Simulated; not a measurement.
# MnSn2: a frozen normal mode

The task, for MnSn2: trace the energy along mode 5.

Program: an electronic-structure code. Level of theory: DFT PBEsol, scalar-relativistic, plane waves, PAW. These are calculated values, not measurements.

1 further run of the same task is left out (set aside as unsound or not needed). Runs told in other sessions of the task aren't counted.

### 1 Starting point

It takes space group I4/mcm (No. 140, tetragonal). The conventional cell has a = 6.506 Å, b = 6.506 Å, c = 5.319 Å, α = 90.00°, β = 90.00°, γ = 90.00°. Mn (site symmetry 422) has 2 Mn at 2.66 Å and 8 Sn at 2.77 Å in its first shell of neighbours. Sn (site symmetry m2m) is surrounded by 4 Mn at 2.77 Å and 3 Sn at 3.03 to 3.09 Å.

Structure file:

```
CELL_PARAMETERS angstrom
-3.25303 3.25303 2.65944
3.25303 -3.25303 2.65944
3.25303 3.25303 -2.65944
ATOMIC_POSITIONS crystal
Mn 0.75000 0.75000 0.00000
Mn 0.25000 0.25000 0.00000
Sn 0.16448 0.66448 0.82896
Sn 0.66448 0.83552 0.50000
Sn 0.83552 0.33552 0.17104
Sn 0.33552 0.16448 0.50000
```

It is the result of an earlier relaxation at this level (volume 18.76 Å³/atom; gap on the mesh: none (metal), site moments up to 2.2 μB).

### 2 The reference cell

The reference gives a free energy of -31536.7819 eV, pressure -0.09 GPa, largest force 0.006 eV/Å and gap on the mesh none (metal). It was computed beforehand with the settings of the runs below.

### 3 Setting up a frozen normal mode

Mode 5 of the phonon run on this cell, counted from the lowest, is frozen in: each atom moves by x times its row below, so x is the largest displacement.

```
atom      ux      uy     uz
 Mn1  -0.457  -0.457  0.000
 Mn2  -0.457  -0.457  0.000
 Sn3   0.707   0.707  0.000
 Sn4  -0.496  -0.496  0.000
 Sn5   0.707   0.707  0.000
 Sn6  -0.496  -0.496  0.000
```

### 4 At x = -0.200 Å

The input, input.yaml:

```yaml
crystal:
  lattice:
    - [-3.2530275008, 3.2530275008, 2.6594351704]
    - [3.2530275008, -3.2530275008, 2.6594351704]
    - [3.2530275008, 3.2530275008, -2.6594351704]
  atoms:
    - { symbol: Mn, position: [0.764039432, 0.764039432, 0.0280788639], spin: 2.44 }
    - { symbol: Mn, position: [0.264039432, 0.264039432, 0.0280788639], spin: 2.44 }
    - { symbol: Sn, position: [0.1427437424, 0.6427437424, 0.7854874848] }
    - { symbol: Sn, position: [0.679720171, 0.8507589202, 0.5304790912] }
    - { symbol: Sn, position: [0.8137824916, 0.3137824916, 0.1275649832] }
    - { symbol: Sn, position: [0.3507589202, 0.179720171, 0.5304790912] }
basis:
  ecutwfc: 420
kpoints:
  mp_grid: { grid: [12, 12, 12] }
hamiltonian:
  xc: pbesol
scf:
  occupations: { method: gaussian, width: 0.15 }
output:
  forces: true
  stress: true
  eigenvalues: true
  populations: true
magnetization:
  spin_polarized: true
```

Started as:

```bash
$ dft run input.yaml --threads 2 --pin off --max-ram 5120MiB --backend cpu --events-out ev --progress --plain --runs-dir out
```

Output (excerpt; [...] marks lines left out):

```text
Warning: RAYON_NUM_THREADS=2 ignored (pool sized by the plan → 2); use --threads N
[...]
Pseudopotentials: kind: paw
Pseudopotential: Mn, paw, valence charge 15, recommended cutoff 420 eV (normal), Mn.paw
Pseudopotential: Sn, paw, valence charge 14, recommended cutoff 420 eV (normal), Sn.paw
Functional definition: PBEsol
[...]
Crystal: 6 atoms, lattice volume = 112.571 Å³
Basis set: ecut = 420 eV, 2169 PW (Γ), exchange–correlation on 72×72×72 points (8 copies of the dense FFT grid, shifted against one another)
Bands: 55, of which v1, the nominal top of the filled ones, is band 43 counted from 1 (42 counted from 0)
Symmetry: 4 space group operations
Space group: Fmm2 (ITA 42), of the structure as read, at distance tolerance 4.8e-5 Å
Magnetic group: BNS 42.219 (UNI 317), of the structure as read, at distance tolerance 4.8e-5 Å
k-points: 280 of 1728 (time reversal used)
[...]
Starting moments: Σ|m| = 4.88 μB on 2 of 6 sites
[...]
SCF iter   1: F=—  HF=-31534.973769 eV  |F-HF|=—  |Δ(HF+E_count)|=         —  Δρ=2.01e-2 (↑1.74e-2 ↓2.01e-2)  dr2=2.31e0  dr2_m=8.89e-2  M=4.217 μB ∫|m|=4.975 μB  β_m=0.30  ethr=2.68e-3  ⟨swp⟩=1.0  Hψ=161599  notcnv=0
[...]
spin=Collinear: Kerker preconditioning applied to the charge; magnetization (m = ρ↑ − ρ↓) channel mixes plain (no charge-response kernel on spin).
[...]
SCF converged after 13 iterations
Magnetization: 4.1164 μB (45.0582 up, 40.9418 down)
Absolute magnetization: 5.1715 μB (∫|ρ↑−ρ↓|, with the PAW one-centre terms)
Spin contamination: 0.2917 ħ² per cell (⟨S²⟩ above its minimum at these occupations)
Per-site moments (μB) at R_I (Å): [(2.2327455839234283, 1.09701700779), (2.2327455839234265, 1.09701700779), (-0.06650471441832422, 1.1887430232853071), (-0.06360628099474425, 1.1392555102214739), (-0.06262137191803004, 1.1121230247423033), (-0.06360628099474408, 1.1392555102214739)]
Free energy (F): -31536.429551 eV
[...]
E sigma→0 (E₀):  -31536.410909 eV
Entropy (-TS):   -0.037284 eV (-6.214 meV/atom)
Fermi energy:    14.712389 eV
[...]
--- Forces (eV/Å), atoms counted from 1 ---
  atom   1  Mn    -0.19288404    -0.19288404    -0.00000000
  atom   2  Mn    -0.19288404    -0.19288404    -0.00000000
  atom   3  Sn     0.68765973     0.68765973     0.00000000
  atom   4  Sn    -0.64614251    -0.43800584     0.00000000
  atom   5  Sn     0.78225795     0.78225795     0.00000000
  atom   6  Sn    -0.43800584    -0.64614251     0.00000000
[...]
--- Stress (GPa, compression-positive) ---
        1.373283      -0.513908       0.000000
       -0.513908       1.373283       0.000000
        0.000000       0.000000       1.239253
  P = ⅓ Tr σ = 1.3286 GPa (13.286 kbar)
--- Band table (eV; the first three rows and the last of 560) ---
[...]
--- Löwdin populations: 6 sites ---
  site symbol       q [e]    m [muB]
     0     Mn     14.5883     2.3709
     1     Mn     14.5883     2.3709
     2     Sn     14.0942    -0.1495
     3     Sn     14.1087    -0.1545
     4     Sn     14.1130    -0.1607
     5     Sn     14.1087    -0.1545
  spilling = 0.004638 (of n_electrons = 86.000000)
```

It took 1.7 min on 2 threads of AMD EPYC 9R45 (Zen 5), shared host; peak memory 2.3 GiB.

By site:

| atom | moment in the atom's sphere (μB) | Löwdin electrons |
| --- | --- | --- |
| Mn1 | 2.23 | 14.59 |
| Mn2 | 2.23 | 14.59 |
| Sn3 | -0.07 | 14.09 |
| Sn4 | -0.06 | 14.11 |
| Sn5 | -0.06 | 14.11 |
| Sn6 | -0.06 | 14.11 |

The Löwdin counts miss 0.40 of the 86 electrons, which the atomic orbitals do not span, so they are no charges.

### 5 x = 0.150 Å

The input, input.yaml:

```yaml
crystal:
  lattice:
    - [-3.2530275008, 3.2530275008, 2.6594351704]
    - [3.2530275008, -3.2530275008, 2.6594351704]
    - [3.2530275008, 3.2530275008, -2.6594351704]
  atoms:
    - { symbol: Mn, position: [0.739470426, 0.739470426, -0.0210591479], spin: 2.44 }
    - { symbol: Mn, position: [0.239470426, 0.239470426, -0.0210591479], spin: 2.44 }
    - { symbol: Sn, position: [0.1807832876, 0.6807832876, 0.8615665753] }
    - { symbol: Sn, position: [0.6530509662, 0.8240897154, 0.4771406816] }
    - { symbol: Sn, position: [0.8518220368, 0.3518220368, 0.2036440737] }
    - { symbol: Sn, position: [0.3240897154, 0.1530509662, 0.4771406816] }
basis:
  ecutwfc: 420
kpoints:
  mp_grid: { grid: [12, 12, 12] }
hamiltonian:
  xc: pbesol
scf:
  occupations: { method: gaussian, width: 0.15 }
output:
  forces: true
  stress: true
  eigenvalues: true
  populations: true
magnetization:
  spin_polarized: true
```

Started as:

```bash
$ dft run input.yaml --threads 2 --pin off --max-ram 5120MiB --backend cpu --events-out ev --progress --plain --runs-dir out
```

Output (excerpt; [...] marks lines left out):

```text
Warning: RAYON_NUM_THREADS=2 ignored (pool sized by the plan → 2); use --threads N
[...]
[... 4 set-up lines as earlier in the session ...]
[...]
Crystal: 6 atoms, lattice volume = 112.571 Å³
Basis set: ecut = 420 eV, 2169 PW (Γ), exchange–correlation on 72×72×72 points (8 copies of the dense FFT grid, shifted against one another)
Bands: 55, of which v1, the nominal top of the filled ones, is band 43 counted from 1 (42 counted from 0)
[... 2 set-up lines as earlier in the session ...]
Magnetic group: BNS 42.219 (UNI 317), of the structure as read, at distance tolerance 4.8e-5 Å
k-points: 280 of 1728 (time reversal used)
[...]
Entropy (-TS):   -0.036908 eV (-6.151 meV/atom)
Fermi energy:    14.707668 eV
[...]
--- Forces (eV/Å), atoms counted from 1 ---
  atom   1  Mn     0.15414334     0.15414334     0.00000000
  atom   2  Mn     0.15414334     0.15414334     0.00000000
  atom   3  Sn    -0.57877513    -0.57877513     0.00000000
  atom   4  Sn     0.34407438     0.45495330     0.00000000
  atom   5  Sn    -0.52853901    -0.52853901     0.00000000
  atom   6  Sn     0.45495330     0.34407438     0.00000000
[...]
--- Stress (GPa, compression-positive) ---
        0.698581      -0.301332       0.000000
       -0.301332       0.698581       0.000000
        0.000000       0.000000       0.725558
  P = ⅓ Tr σ = 0.7076 GPa (7.076 kbar)
--- Band table (eV; the first three rows and the last of 560) ---
[...]
--- Löwdin populations: 6 sites ---
  site symbol       q [e]    m [muB]
     0     Mn     14.5897     2.3538
     1     Mn     14.5897     2.3538
     2     Sn     14.1116    -0.1585
     3     Sn     14.1080    -0.1535
     4     Sn     14.0988    -0.1496
     5     Sn     14.1080    -0.1535
  spilling = 0.004585 (of n_electrons = 86.000000)
```

Wall time 98 s (2 threads of AMD EPYC 9R45 (Zen 5), shared host); peak memory 2.3 GiB.

### 6 At x = -0.100 Å

The input, input.yaml:

```yaml
crystal:
  lattice:
    - [-3.2530275008, 3.2530275008, 2.6594351704]
    - [3.2530275008, -3.2530275008, 2.6594351704]
    - [3.2530275008, 3.2530275008, -2.6594351704]
  atoms:
    - { symbol: Mn, position: [0.757019716, 0.757019716, 0.014039432], spin: 2.44 }
    - { symbol: Mn, position: [0.257019716, 0.257019716, 0.014039432], spin: 2.44 }
    - { symbol: Sn, position: [0.1536121839, 0.6536121839, 0.8072243678] }
    - { symbol: Sn, position: [0.6721003982, 0.8431391474, 0.5152395456] }
    - { symbol: Sn, position: [0.8246509331, 0.3246509331, 0.1493018662] }
    - { symbol: Sn, position: [0.3431391474, 0.1721003982, 0.5152395456] }
basis:
  ecutwfc: 420
kpoints:
  mp_grid: { grid: [12, 12, 12] }
hamiltonian:
  xc: pbesol
scf:
  occupations: { method: gaussian, width: 0.15 }
output:
  forces: true
  stress: true
  eigenvalues: true
  populations: true
magnetization:
  spin_polarized: true
```

Started as:

```bash
$ dft run input.yaml --threads 2 --pin off --max-ram 5120MiB --backend cpu --events-out ev --progress --plain --runs-dir out
```

Output (excerpt; [...] marks lines left out):

```text
Warning: RAYON_NUM_THREADS=2 ignored (pool sized by the plan → 2); use --threads N
[...]
[... 4 set-up lines as earlier in the session ...]
[...]
Crystal: 6 atoms, lattice volume = 112.571 Å³
Basis set: ecut = 420 eV, 2169 PW (Γ), exchange–correlation on 72×72×72 points (8 copies of the dense FFT grid, shifted against one another)
Bands: 55, of which v1, the nominal top of the filled ones, is band 43 counted from 1 (42 counted from 0)
[... 2 set-up lines as earlier in the session ...]
Magnetic group: BNS 42.219 (UNI 317), of the structure as read, at distance tolerance 4.8e-5 Å
k-points: 280 of 1728 (time reversal used)
[...]
Entropy (-TS):   -0.036520 eV (-6.087 meV/atom)
Fermi energy:    14.704656 eV
[...]
--- Forces (eV/Å), atoms counted from 1 ---
  atom   1  Mn    -0.10740912    -0.10740912     0.00000000
  atom   2  Mn    -0.10740912    -0.10740912     0.00000000
  atom   3  Sn     0.35798560     0.35798560     0.00000000
  atom   4  Sn    -0.28497186    -0.24134415     0.00000000
  atom   5  Sn     0.38314786     0.38314786     0.00000000
  atom   6  Sn    -0.24134415    -0.28497186     0.00000000
[...]
--- Stress (GPa, compression-positive) ---
        0.218375      -0.137495       0.000000
       -0.137495       0.218375       0.000000
        0.000000       0.000000       0.352474
  P = ⅓ Tr σ = 0.2631 GPa (2.631 kbar)
--- Band table (eV; the first three rows and the last of 560) ---
[...]
--- Löwdin populations: 6 sites ---
  site symbol       q [e]    m [muB]
     0     Mn     14.5907     2.3418
     1     Mn     14.5907     2.3418
     2     Sn     14.1024    -0.1502
     3     Sn     14.1075    -0.1530
     4     Sn     14.1102    -0.1564
     5     Sn     14.1075    -0.1530
  spilling = 0.004547 (of n_electrons = 86.000000)
```

Run time: 93 s. Hardware: 2 threads of AMD EPYC 9R45 (Zen 5), shared host; peak memory 2.3 GiB.

### 7 All points together

The scan, with free energies counted from the undisturbed cell:

| x (Å) | ΔE (meV/cell) | force along the mode (eV/Å) | pressure (GPa) | moment (μB/cell) |
| --- | --- | --- | --- | --- |
| -0.200 | 352.3 | 3.506 | 1.3 | 4.12 |
| -0.100 | 88.5 | 1.766 | 0.3 | 4.07 |
| 0.000 | 0.0 | 0.000 | -0.1 | 4.05 |
| 0.150 | 198.6 | -2.640 | 0.7 | 4.09 |

### 8 Summary of results

| quantity | value |
| --- | --- |
| harmonic wavenumber of the mode | 110 cm⁻¹ |
| the same from the force at an amplitude of 0.100 Å | 110 cm⁻¹ |

The force at the smallest amplitude gives 110 cm⁻¹ against 110 cm⁻¹ from the phonon run, so the curve is close to a parabola there. The undisturbed cell stays the lowest of the sampled points.
